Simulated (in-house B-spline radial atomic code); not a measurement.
**Hg³⁺: highest level by several methods**

Aim: see how far minus the highest orbital energy of Hg³⁺ stands from its tabulated ionisation energy, method by method.

Program: in-house B-spline radial atomic code version 1. Level of theory: Dirac-Coulomb, several functionals; spherical all-electron atom at the radial basis limit. These are calculated values, not measurements, unless marked.

## Step 1: Starting point

```
element       : mercury (Z = 80)
charge        : +3
electrons     : 77
configuration : [Xe] 4f14 5d9
nucleus       : Fermi, rms radius 5.465 fm
```

Outer shells as boxes (Hund's rule):

[Xe] 4f14 5d9
```
[Xe] core
4f [↑↓][↑↓][↑↓][↑↓][↑↓][↑↓][↑↓]
5d [↑↓][↑↓][↑↓][↑↓][↑ ]
```

The boxes only draw the filling; these runs are spin-restricted and spherical.

## Step 2: PBE, a GGA

Settings of the run:

```ini
Z = 80
electrons = 77.0
configuration = [Xe] 4f14 5d9
hamiltonian = dirac
method = pbe,pbe
spin_polarised = False
nucleus = fermi
rms_radius = 5.4648
mass_number = 202
atomic_mass = 201.970643604
speed_of_light = 137.035999084
```

## Step 3: relativistic LDA

Settings: those of step 2 with these lines changed.

```diff
@@ -4,3 +4,3 @@
 hamiltonian = dirac
-method = pbe,pbe
+method = lda_x_rel,vwn
 spin_polarised = False
```

Q: The tabulated ionisation energy is 48.55 ± 0.15 eV (measured; NIST Atomic Spectra Database). What does each method give, and which comes nearest?

As calculated:

| method | rung | total energy (hartree) | −ε highest (eV) | −ε less tabulated (eV) |
| --- | --- | --- | --- | --- |
| relativistic LDA | LDA | -19603.5336 | 41.936 (5d5/2) | -6.614 |
| PBE | GGA | -19654.9640 | 41.634 (5d5/2) | -6.916 |

What this shows: Against the tabulated ionisation energy, 48.55 ± 0.15 eV (measured; NIST Atomic Spectra Database), the best here is relativistic LDA (-6.614 eV) and the worst PBE (-6.916 eV, or 14 %). Open shells are averaged (over orientations, and over spins where the run is restricted), while tables refer to the lowest levels. Every semilocal functional puts the level too high: its potential dies off too fast far from the nucleus, because each electron partly repels itself. A difference of total energies usually does far better than −ε.

Members of this set that are not shown: 1 used exact exchange with fractional occupations of an open shell, which is unsound here.

**Sources of the measured values.**

NIST Atomic Spectra Database reports: ionisation energy of Hg³⁺ 48.55 ± 0.15 eV.

Time and hardware: of two timed runs behind this, the shorter took 1.2 s of wall time and the longer 1.4 s, on one thread (processor not recorded).
